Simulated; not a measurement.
# KZnF3: maximally localised Wannier functions, part 3 of 3

Aim: build maximally localised Wannier functions for KZnF3 from several sets of trial orbitals, and check spreads and centres, and how well the models interpolate the bands. The runs, in order: PBE, anion s p, 4×4×4; PBE, anion s p, 6×6×6; PBE, anion p, 4×4×4; PBE, metal d and anion p, 4×4×4; PBE, metal d, 4×4×4; r2SCAN, anion s p, 4×4×4; r2SCAN, metal d and anion p, 4×4×4; r2SCAN, anion p, 4×4×4 (level, trial orbitals, Wannier mesh).

Plane waves, PAW.

### Step 8. r2SCAN, metal d and anion p, 4×4×4

Contents of input.yaml:

```yaml
crystal:
  lattice:
    - [4.0461680383, 0.0, 0.0]
    - [0.0, 4.0461680383, 0.0]
    - [0.0, 0.0, 4.0461680383]
  atoms:
    - { symbol: K, position: [0.0, 0.0, 0.0] }
    - { symbol: Zn, position: [0.5, 0.5, 0.5] }
    - { symbol: F, position: [0.5, 0.5, 0.0] }
    - { symbol: F, position: [0.0, 0.5, 0.5] }
    - { symbol: F, position: [0.5, 0.0, 0.5] }
kpoints:
  mp_grid: { grid: [6, 6, 6] }
  band_path:
    path:
      - [[0.0, 0.0, 0.0], [-5.432937390392e-51, 0.5, 3.173257472519e-35], [0.5, 0.5, -1.110640115382e-34], [0.0, 0.0, 0.0], [0.5, 0.5, 0.5], [-5.432937390392e-51, 0.5, 3.173257472519e-35]]
      - [[0.5, 0.5, 0.5], [0.5, 0.5, -1.110640115382e-34]]
    npoints: 10
hamiltonian:
  xc: r2scan
scf:
  occupations: { method: fixed }
  n_extra_bands: 6
output:
  forces: false
  stress: false
  eigenvalues: true
  wannier:
    kmesh: [4, 4, 4]
    projections: [{ species: Zn, l: d, shell: 3 }, { species: F, l: p, shell: 2 }]
    minimise: true
    write_hr: true
    conv_tol: 1.0e-08
    max_iter: 3000
```

Launch:

```
dft run input.yaml --threads 2 --pin off --max-ram 20275MiB --backend cpu --events-out ev --progress --plain --runs-dir out
```

The log of the run, shortened:

```text
scf.n_extra_bands = 6 over 21 filled bands (N_el = 42.0): the run solves 27 bands
[...]
Pseudopotentials: kind: paw
Pseudopotential: K, paw, valence charge 9, recommended cutoff 500 eV (meta_gga), K.paw
Pseudopotential: Zn, paw, valence charge 12, recommended cutoff 500 eV (meta_gga), Zn.paw
Pseudopotential: F, paw, valence charge 7, recommended cutoff 500 eV (meta_gga), F.paw
Functional definition: r2SCAN
[...]
SCF converged after 7 iterations
Free energy (F): -7302.895717 eV
[...]
E sigma→0 (E₀):  -7302.895717 eV
Fermi energy:    3.780425 eV
[...]
--- Band table (eV; the first three rows and the last of 20) ---
[... band rows left out ...]
[...]
Wannier search: line search 1 of at most 3000: gauge-dependent spread (as the search counts it) 0.0670235 Å², largest recent change 1.9e-2 Å² and fall left 4.8e-7 Å² against conv_tol 1.0e-8 Å², 0 stops escaped
```

Run time: 4 s. Hardware: 2 threads of AMD EPYC 7R13 (Zen 3), shared host; peak memory 0.64 GiB.

wannier.win names the bands that the functions span: 8-21 (counted from 1; 21 are filled).

The head of wannier.spreads.toml:

```toml
omega_i_ang2 = 7.264261640691622
omega_d_ang2 = 0.000000000000000000000000009542427009421482
omega_od_ang2 = 0.06702231175012997
omega_total_ang2 = 7.331283952441752
least_projectability = 0.9210215902388683
b_vectors_match_mmn = true
n_iter = 7
converged = true
rejected_fitted_steps = 0
```

The functions (centres in Å, on-site energies from the top of the filled bands):

```
 n      x      y      z  spread (Å²)  on-site (eV)  nearest atoms  distance (Å)
 1  2.023  2.023  2.023        0.307        -2.999            Zn2          0.00
 2  2.023  2.023  2.023        0.309        -3.314            Zn2          0.00
 3  2.023  2.023  2.023        0.309        -3.314            Zn2          0.00
 4  2.023  2.023  2.023        0.307        -2.999            Zn2          0.00
 5  2.023  2.023  2.023        0.309        -3.314            Zn2          0.00
 6  2.023  2.023  0.000        0.673        -3.791             F3          0.00
 7  2.023  2.023  0.000        0.628        -2.479             F3          0.00
 8  2.023  2.023  0.000        0.628        -2.479             F3          0.00
 9  0.000  2.023  2.023        0.628        -2.479             F4          0.00
10  0.000  2.023  2.023        0.673        -3.791             F4          0.00
11  0.000  2.023  2.023        0.628        -2.479             F4          0.00
12  2.023  0.000  2.023        0.628        -2.479             F5          0.00
13  2.023  0.000  2.023        0.628        -2.479             F5          0.00
14  2.023  0.000  2.023        0.673        -3.791             F5          0.00
```

Along the path each interpolated band stays within 0.00, 0.00, 0.00, 0.00, 0.00, 0.00, 0.00, 0.00, 0.00, 0.00, 0.01, 0.00 and so on, 0.01 at most for the rest, eV of the nearest computed level, from the lowest band up.

### Step 9. r2SCAN, anion p, 4×4×4

Changes to input.yaml since step 8:

```diff
@@ -29,3 +29,3 @@
     kmesh: [4, 4, 4]
-    projections: [{ species: Zn, l: d, shell: 3 }, { species: F, l: p, shell: 2 }]
+    projections: [{ species: F, l: p, shell: 2 }]
     minimise: true
@@ -34 +34,5 @@
     max_iter: 3000
+  write_density: true
+  write_potential: true
+  elf: true
+  volumetric_format: npy
```

Launch:

```
dft run input.yaml --threads 2 --pin off --max-ram 20275MiB --backend cpu --events-out ev --progress --plain --runs-dir out
```

The log of the run, shortened:

```text
scf.n_extra_bands = 6 over 21 filled bands (N_el = 42.0): the run solves 27 bands
[...]
Pseudopotentials: kind: paw
Pseudopotential: K, paw, valence charge 9, recommended cutoff 500 eV (meta_gga), K.paw
Pseudopotential: Zn, paw, valence charge 12, recommended cutoff 500 eV (meta_gga), Zn.paw
Pseudopotential: F, paw, valence charge 7, recommended cutoff 500 eV (meta_gga), F.paw
Functional definition: r2SCAN
[...]
SCF converged after 7 iterations
Free energy (F): -7302.895717 eV
[...]
E sigma→0 (E₀):  -7302.895717 eV
Fermi energy:    3.780425 eV
[...]
--- Band table (eV; the first three rows and the last of 20) ---
[... band rows left out ...]
[...]
Wannier search: line search 1 of at most 3000: gauge-dependent spread (as the search counts it) 0.1442585 Å², largest recent change 6.6e-2 Å² and fall left 2.0e-5 Å² against conv_tol 1.0e-8 Å², 0 stops escaped
```

Run time: 3.9 s. Hardware: 2 threads of AMD EPYC 7R13 (Zen 3), shared host; peak memory 0.65 GiB.

wannier.win names the bands that the functions span: combinations of 8-21 (counted from 1; 21 are filled). Combinations are drawn from entangled bands, so such a model needn't follow any one band.

The head of wannier.spreads.toml:

```toml
omega_i_ang2 = 10.182687283427793
omega_d_ang2 = 0.000000000000000000000000009079884907157172
omega_od_ang2 = 0.14423086596836326
omega_total_ang2 = 10.326918149396157
least_projectability = 0.8309978335920208
b_vectors_match_mmn = true
n_iter = 7
converged = true
rejected_fitted_steps = 0
```

The functions (centres in Å, on-site energies from the top of the filled bands):

```
n      x      y      z  spread (Å²)  on-site (eV)  nearest atoms  distance (Å)
1  2.023  2.023  0.000        1.432        -3.449             F3          0.00
2  2.023  2.023  0.000        1.005        -2.243             F3          0.00
3  2.023  2.023  0.000        1.005        -2.243             F3          0.00
4  0.000  2.023  2.023        1.005        -2.243             F4          0.00
5  0.000  2.023  2.023        1.432        -3.449             F4          0.00
6  0.000  2.023  2.023        1.005        -2.243             F4          0.00
7  2.023  0.000  2.023        1.005        -2.243             F5          0.00
8  2.023  0.000  2.023        1.005        -2.243             F5          0.00
9  2.023  0.000  2.023        1.432        -3.449             F5          0.00
```

Along the path each interpolated band stays within 0.44, 0.78, 0.62, 0.48, 0.16, 0.09, 0.17, 0.72, 0.74 eV of the nearest computed level, from the lowest band up.

### Step 10. All runs side by side

```
                               run  functions  total spread (Å²)  invariant part (Å²)  mean spread (Å²)  largest miss of a band (eV)   time
             PBE, anion s p, 4×4×4         12             11.515               10.401             0.960                         0.90  2.3 s
             PBE, anion s p, 6×6×6         12             13.539               12.408             1.128                         0.86  3.6 s
               PBE, anion p, 4×4×4          9             11.216               11.010             1.246                         0.91  2.1 s
   PBE, metal d and anion p, 4×4×4         14              7.534                7.455             0.538                         0.01  2.2 s
               PBE, metal d, 4×4×4          5              9.607                9.410             1.921                         0.87  2.2 s
          r2SCAN, anion s p, 4×4×4         12             10.630                9.580             0.886                         0.81  4.2 s
r2SCAN, metal d and anion p, 4×4×4         14              7.331                7.264             0.524                         0.01    4 s
            r2SCAN, anion p, 4×4×4          9             10.327               10.183             1.147                         0.78  3.9 s
```

### Step 11. Results

The summary covers parts 1 to 3.

| quantity | value |
| --- | --- |
| total spread, PBE, anion s p, 4×4×4 | 11.52 Å² over 12 functions |
| total spread, PBE, anion s p, 6×6×6 | 13.54 Å² over 12 functions |
| total spread, PBE, anion p, 4×4×4 | 11.22 Å² over 9 functions |
| total spread, PBE, metal d and anion p, 4×4×4 | 7.53 Å² over 14 functions |
| total spread, PBE, metal d, 4×4×4 | 9.61 Å² over 5 functions |
| total spread, r2SCAN, anion s p, 4×4×4 | 10.63 Å² over 12 functions |
| total spread, r2SCAN, metal d and anion p, 4×4×4 | 7.33 Å² over 14 functions |
| total spread, r2SCAN, anion p, 4×4×4 | 10.33 Å² over 9 functions |
| centres of the first set | 0.27 to 0.29 Å from the nearest atom |

What this shows: With PBE, anion s p, 4×4×4 the 12 functions move off the atoms, with a mean spread of 0.96 Å²; 90 % of the total is gauge invariant. The total spread goes from 11.52 Å² on 4×4×4 to 13.54 Å² on 6×6×6: finite differences in k understate it on coarse meshes, while the largest miss of a band goes from 0.90 to 0.86 eV. On one set and mesh the functional gives 11.52 (PBE), 10.63 (r2SCAN) Å².
